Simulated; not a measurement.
# CH5Cl2GeN: a spread of methods and bases, part 2 of 2

Gaussian basis; the settings change from run to run.

## Step 9: r2SCAN50/def2-SVP

Set apart from the defaults: unrestricted orbitals, D4 dispersion.

The input, in.yaml:

```yaml
crystal:
  periodic: [false, false, false]
  atoms:
    - {symbol: C, position_ang: [-0.501555, -1.179308, 0.715939]}
    - {symbol: N, position_ang: [0.251272, 0.064179, 0.713540]}
    - {symbol: Ge, position_ang: [0.605054, 0.873717, -0.862631]}
    - {symbol: Cl, position_ang: [-1.179535, 1.271383, -2.013010]}
    - {symbol: Cl, position_ang: [1.492548, 2.756885, -0.385755]}
    - {symbol: H, position_ang: [-1.566007, -1.057244, 0.482489]}
    - {symbol: H, position_ang: [-0.414235, -1.660890, 1.692826]}
    - {symbol: H, position_ang: [-0.076621, -1.868564, -0.018440]}
    - {symbol: H, position_ang: [-0.052564, 0.710608, 1.428378]}
    - {symbol: H, position_ang: [1.524745, 0.038032, -1.750436]}
basis:
  gaussian: {orbitals: def2-SVP}
magnetization: {spin_polarized: true, initial_magnetization: 0}
hamiltonian: {xc: {name: r2SCAN50}, dispersion: d4}
output: {forces: true}
```

On the command line:

```
$ dft run in.yaml --threads 4 --pin off --events-out ev --progress --plain --max-ram 10444MiB
```

Standard output:

```text
Functional definition: r2SCAN50
  name "r2SCAN50"
  cite "Bursch, Neugebauer, Ehlert & Grimme, J. Chem. Phys. 156, 134105 (2022) doi:10.1063/5.0086040"
  cite "Furness, Kaplan, Ning, Perdew & Sun, J. Phys. Chem. Lett. 11, 8208 (2020) doi:10.1021/acs.jpclett.0c02405"
  cite "Furness, Kaplan, Ning, Perdew & Sun, J. Phys. Chem. Lett. 11, 9248 (2020) doi:10.1021/acs.jpclett.0c03077"
  parent r2scan
  parameter a = 0.5
  parameter k0 = 0.174
  parameter k1 = 0.065
  parameter a1 = 4.9479
  exchange = (1 - a)*r2scan_x(k0 = k0, k1 = k1, a1 = a1) + a*exact_x
  correlation = r2scan_c
1179 factors; integrals over basis functions are off by at most 1.5e-3 eV
mean field evaluation 1: about -84149.3958 eV, gradient 2.8e1 eV
mean field evaluation 2: about -84149.1527 eV, gradient 3.0e1 eV
mean field evaluation 4: about -84152.8360 eV, gradient 9.5e-1 eV
mean field evaluation 8: about -84152.8706 eV, gradient 1.8e-2 eV
mean field -84152.87057612 eV, -3092.5609528080 hartree, gradient 6.6e-5 eV, S^2 0.000000; 0 other end points of the search recorded, 0 dependent functions left out
the calculation of the forces begins
reference -84152.87058190 eV, -3092.5609530204 hartree; 42, 42 occupied and 79, 79 virtual orbitals, 1179 factors
Total energy: -84152.95964982 eV, -3092.5642262061 hartree
Atom 0 at    -0.501555    -1.179308     0.715939 Å, force     0.223564     0.299640     0.043001 eV/Å
Atom 1 at     0.251272     0.064179     0.713540 Å, force    -0.298559     0.031237    -0.413766 eV/Å
Atom 2 at     0.605054     0.873717    -0.862631 Å, force     0.055380    -0.226356     0.168406 eV/Å
Atom 3 at    -1.179535     1.271383    -2.013010 Å, force     0.173139    -0.041095     0.161468 eV/Å
Atom 4 at     1.492548     2.756885    -0.385755 Å, force    -0.085377    -0.147057    -0.038004 eV/Å
Atom 5 at    -1.566007    -1.057244     0.482489 Å, force     0.045973    -0.001136     0.008117 eV/Å
Atom 6 at    -0.414235    -1.660890     1.692826 Å, force    -0.012890     0.003297    -0.055409 eV/Å
Atom 7 at    -0.076621    -1.868564    -0.018440 Å, force    -0.018428     0.016224     0.037428 eV/Å
Atom 8 at    -0.052564     0.710608     1.428378 Å, force     0.084973    -0.103547    -0.080850 eV/Å
Atom 9 at     1.524745     0.038032    -1.750436 Å, force    -0.167777     0.168793     0.169609 eV/Å
Dipole moment:    -0.036940    -0.441200     0.260396 e Å
```

Wall time 11 s (4 threads of Arm Neoverse N1, shared host); peak memory 0.51 GiB.

Largest force 0.511 eV/Å, dipole 2.47 D, ⟨S²⟩ 0.000.

## Step 10: LC-wPBE/x2c-TZVPPall

Options: a point charge of 1.00 e beside it, high accuracy.

Edit in.yaml of step 9 so:

```diff
@@ -14,5 +14,5 @@
 basis:
-  gaussian: {orbitals: def2-SVP}
-magnetization: {spin_polarized: true, initial_magnetization: 0}
-hamiltonian: {xc: {name: r2SCAN50}, dispersion: d4}
+  gaussian: {orbitals: x2c-TZVPPall, point_charges: [{charge: 1.00, position_ang: [6.162, -0.949, 0.862]}]}
+hamiltonian: {xc: {name: LC-wPBE}}
+accuracy: high
 output: {forces: true}
```

Launched as before.

Standard output:

```text
Functional definition: LC-wPBE
  name "LC-wPBE"
  cite "Vydrov & Scuseria, J. Chem. Phys. 125, 234109 (2006) doi:10.1063/1.2409292"
  cite "Heyd & Scuseria, J. Chem. Phys. 120, 7274 (2004) doi:10.1063/1.1668634"
  cite "Ernzerhof & Perdew, J. Chem. Phys. 109, 3313 (1998) doi:10.1063/1.476928"
  cite "Perdew, Burke & Ernzerhof, Phys. Rev. Lett. 77, 3865 (1996) doi:10.1103/PhysRevLett.77.3865"
  parent pbe
  parameter omega = 0.4/bohr
  exchange = pbe_x_sr(omega) + exact_x_lr(omega)
  correlation = pbe_c
4445 factors; integrals over basis functions are off by at most 2.2e-8 eV
803 factors; integrals over basis functions are off by at most 1.9e-9 eV
mean field evaluation 1: about -84828.6903 eV, gradient 5.3e1 eV
mean field evaluation 2: about -84828.9076 eV, gradient 5.6e1 eV
mean field evaluation 4: about -84833.7220 eV, gradient 1.8e0 eV
mean field evaluation 8: about -84833.7334 eV, gradient 1.0e-1 eV
mean field evaluation 16: about -84833.7335 eV, gradient 1.0e-4 eV
mean field -84833.73348953 eV, -3117.5822033705 hartree, gradient 3.0e-8 eV, S^2 0.000000; 0 other end points of the search recorded, 0 dependent functions left out
the calculation of the forces begins
reference -84833.73348953 eV, -3117.5822033706 hartree; 42, 42 occupied and 222, 222 virtual orbitals, 4445 factors
Total energy: -84833.73348953 eV, -3117.5822033706 hartree
Relativity: scalar
Atom 0 at    -0.501555    -1.179308     0.715939 Å, force    -0.077347    -0.140494    -0.017736 eV/Å
Atom 1 at     0.251272     0.064179     0.713540 Å, force     0.190210     0.216950    -0.176439 eV/Å
Atom 2 at     0.605054     0.873717    -0.862631 Å, force    -0.511837     0.118900    -0.178176 eV/Å
Atom 3 at    -1.179535     1.271383    -2.013010 Å, force     0.538374    -0.113758     0.334300 eV/Å
Atom 4 at     1.492548     2.756885    -0.385755 Å, force    -0.051057    -0.338132    -0.062091 eV/Å
Atom 5 at    -1.566007    -1.057244     0.482489 Å, force     0.136505     0.013598     0.027900 eV/Å
Atom 6 at    -0.414235    -1.660890     1.692826 Å, force    -0.030012     0.045460    -0.077171 eV/Å
Atom 7 at    -0.076621    -1.868564    -0.018440 Å, force    -0.048669     0.034162     0.034101 eV/Å
Atom 8 at    -0.052564     0.710608     1.428378 Å, force    -0.005883    -0.026825    -0.068260 eV/Å
Atom 9 at     1.524745     0.038032    -1.750436 Å, force    -0.120784     0.161858     0.179030 eV/Å
Dipole moment:    -0.222496    -0.379500     0.205082 e Å
```

Wall time 37 s (4 threads of Arm Neoverse N1, shared host); peak memory 2.1 GiB.

Largest force 0.644 eV/Å, dipole 2.33 D.

## Step 11: The runs in one table

| level | charge | multiplicity | geometry | functions | energy (eV) | time |
| --- | --- | --- | --- | --- | --- | --- |
| wB97X/ANO-RCC-VTZP | 1 | 2 | relaxed | 241 | -84840.909 | 6.4 min |
| wB97X/def2-mTZVPP | 0 | 1 | shaken | 158 | -84174.646 | 12 s |
| PBE0/6-31G | 1 | 2 | relaxed | 83 | -84134.438 | 6 s |
| CAM-B3LYP/cc-pVDZ | 0 | 1 | shaken | 116 | -84176.331 | 3.5 s |
| RPA/cc-pVTZ | 0 | 1 | relaxed, point charge | 241 | -84109.026 | 8.5 s |
| BLYP/def2-mTZVPP | -1 | 2 | relaxed | 158 | -84174.632 | 8.5 s |
| r2SCAN/cc-pVTZ-DK | 0 | 1 | relaxed, point charge | 241 | -84845.477 | 6.5 s |
| r2SCAN50/def2-SVP | 0 | 1 | relaxed | 121 | -84152.960 | 11 s |
| LC-wPBE/x2c-TZVPPall | 0 | 1 | relaxed, point charge | 264 | -84833.733 | 37 s |

## Step 12: What came out

The summary covers parts 1 to 2.

| quantity | value |
| --- | --- |
| runs | 9 |
| quickest | CAM-B3LYP/cc-pVDZ, 3.5 s |
| slowest | wB97X/ANO-RCC-VTZP, 6.4 min |

The runs differ in state or geometry as well as level, so their energies can't be set against each other. wB97X/ANO-RCC-VTZP took 112 times as long as CAM-B3LYP/cc-pVDZ. The jobs differ in tasks and options as well as level. At the PBE0-D4/def2-TZVP geometry and in the same state, runs without warnings or point charges leave forces up to 0.51 eV/Å (r2SCAN50/def2-SVP), against 6.6 eV/Å where the atoms were moved.
